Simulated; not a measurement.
Molecular dynamics of Zn$_{2}$Cu$_{3}$Sn$_{2}$S$_{8}$, charge -1

Input:

```yaml
accuracy: low
crystal:
  lattice:
    - [5.410295, 0.0, 0.0]
    - [0.0, 5.410295, 0.0]
    - [0.0, 0.0, 10.822417]
  atoms:
    - { symbol: Zn, position: [0.00264331, 0.5653432, 0.22697111] }
    - { symbol: Cu, position: [0.48667603, 0.03109334, 0.25779593] }
    - { symbol: Sn, position: [-0.00126912, -0.01082146, 0.5045638] }
    - { symbol: S, position: [0.20118703, 0.25009195, 0.13215418] }
    - { symbol: S, position: [0.2539009, 0.2475375, 0.62975036] }
    - { symbol: S, position: [0.24535194, 0.72224459, 0.37028727] }
    - { symbol: S, position: [0.25242372, 0.70585722, 0.83851202] }
    - { symbol: Zn, position: [0.52454101, -0.01031823, 0.77851991] }
    - { symbol: Cu, position: [0.47481708, 0.52236702, 0.51442008] }
    - { symbol: Cu, position: [-0.06640561, 0.51441303, 0.76984773] }
    - { symbol: Sn, position: [0.44690915, 0.517153, 0.01228377] }
    - { symbol: S, position: [0.74565822, 0.72980155, 0.63134416] }
    - { symbol: S, position: [0.72427044, 0.79940407, 0.11998709] }
    - { symbol: S, position: [0.75889036, 0.22289986, 0.89813276] }
    - { symbol: S, position: [0.74224593, 0.26372608, 0.37554049] }
total_charge: -1
basis:
  ecutwfc: 420.0
kpoints:
  mp_grid: { grid: [2, 2, 1] }
hamiltonian:
  xc: pbe
scf:
  occupations: { method: fermi_dirac, width: 0.05 }
  lower_state_search: "off"
md:
  timestep: 2
  n_steps: 130
  ensemble: nvt_langevin
  temperature: 1170.0
  initial_velocities: maxwell_boltzmann
  seed: 477624
  friction: 0.005
```

Command:

```bash
$ dft run input.yaml --threads 1 --pin off --max-ram 3072MiB --backend cpu --events-out ev --progress --plain --runs-dir out
```

It goes on from the last frame of an earlier run, with new velocities.

Output, in part (step lines):

```
md step     0: t =     0.00 fs  T =  1092.0 K  F+E_penalty+E_count = -45776.27771972 eV  E_kin = 2.117279 eV  (17 SCF iters)
md step     1: t =     2.00 fs  T =  1054.1 K  F+E_penalty+E_count = -45776.28651030 eV  E_kin = 2.043858 eV  (11 SCF iters)
md step     2: t =     4.00 fs  T =  1080.0 K  F+E_penalty+E_count = -45776.27626706 eV  E_kin = 2.093960 eV  (12 SCF iters)
md step     3: t =     6.00 fs  T =  1059.7 K  F+E_penalty+E_count = -45776.24616941 eV  E_kin = 2.054663 eV  (11 SCF iters)
md step     4: t =     8.00 fs  T =   958.4 K  F+E_penalty+E_count = -45776.19809981 eV  E_kin = 1.858179 eV  (12 SCF iters)
md step     5: t =    10.00 fs  T =   988.4 K  F+E_penalty+E_count = -45776.13264949 eV  E_kin = 1.916500 eV  (7 SCF iters)
md step     6: t =    12.00 fs  T =   996.4 K  F+E_penalty+E_count = -45776.05144736 eV  E_kin = 1.931827 eV  (7 SCF iters)
md step     7: t =    14.00 fs  T =   985.6 K  F+E_penalty+E_count = -45775.96343515 eV  E_kin = 1.910906 eV  (8 SCF iters)
[... lines left out ...]
md step   129: t =   258.00 fs  T =  1107.5 K  F+E_penalty+E_count = -45774.80125337 eV  E_kin = 2.147413 eV  (7 SCF iters)
md step   130: t =   260.00 fs  T =   955.4 K  F+E_penalty+E_count = -45774.77822070 eV  E_kin = 1.852382 eV  (11 SCF iters)
```

The steps, from the saved trajectory:

| time (fs) | T (K) | potential energy less start (eV) |
| --- | --- | --- |
| 0.0 | 1092 | 0.000 |
| 8.0 | 958 | 0.080 |
| 16.0 | 933 | 0.401 |
| 24.0 | 917 | 0.583 |
| 32.0 | 982 | 0.505 |
| 40.0 | 1257 | 0.389 |
| 48.0 | 1068 | 0.360 |
| 56.0 | 1105 | 0.341 |
| 64.0 | 1015 | 0.351 |
| 72.0 | 960 | 0.383 |
| 80.0 | 925 | 0.546 |
| 88.0 | 797 | 0.731 |
| 96.0 | 885 | 0.876 |
| 104.0 | 899 | 0.865 |
| 112.0 | 932 | 0.970 |
| 120.0 | 962 | 1.309 |
| 128.0 | 1002 | 1.470 |
| 136.0 | 1062 | 1.383 |
| 144.0 | 1066 | 1.326 |
| 152.0 | 1053 | 1.351 |
| 160.0 | 1190 | 1.339 |
| 168.0 | 1089 | 1.345 |
| 176.0 | 978 | 1.466 |
| 184.0 | 967 | 1.538 |
| 192.0 | 903 | 1.554 |
| 200.0 | 972 | 1.591 |
| 208.0 | 899 | 1.741 |
| 216.0 | 834 | 1.943 |
| 224.0 | 927 | 1.998 |
| 232.0 | 985 | 1.860 |
| 240.0 | 1058 | 1.638 |
| 248.0 | 1167 | 1.461 |
| 256.0 | 1150 | 1.462 |

The run went to its last step. The mean temperature of the second half is 13 % below the set value. A run of 0.26 ps of so small a system gives no equilibrium averages. Limits of this set-up: coarse k mesh, low accuracy level, charged cell in a uniform background, uncorrected.

Mean squared displacements from the first frame to the last, about the centre of mass: Zn 0.43 Å², Cu 0.79 Å², Sn 0.20 Å², S 0.18 Å².

Last frame:

```xyz
15
Lattice="5.4103 0.0000 0.0000 0.0000 5.4103 0.0000 0.0000 0.0000 10.8224" Properties=species:S:1:pos:R:3
Zn -0.627 2.658 2.610
Cu 2.023 -0.490 2.242
Sn -0.039 0.497 5.230
S 1.231 1.630 1.543
S 1.523 1.538 6.487
S 1.098 4.120 3.931
S 1.015 3.929 9.391
Zn 2.204 -0.191 8.220
Cu 2.625 3.894 5.433
Cu -0.190 2.310 7.866
Sn 2.662 2.837 -0.133
S 4.081 4.292 7.014
S 3.950 4.341 1.278
S 3.645 1.110 9.204
S 3.652 1.085 3.804
```

Run time: 11 min on 1 thread of Intel(R) Xeon(R) Platinum 8488C (Sapphire Rapids), on a shared host, peak memory 0.77 GiB.
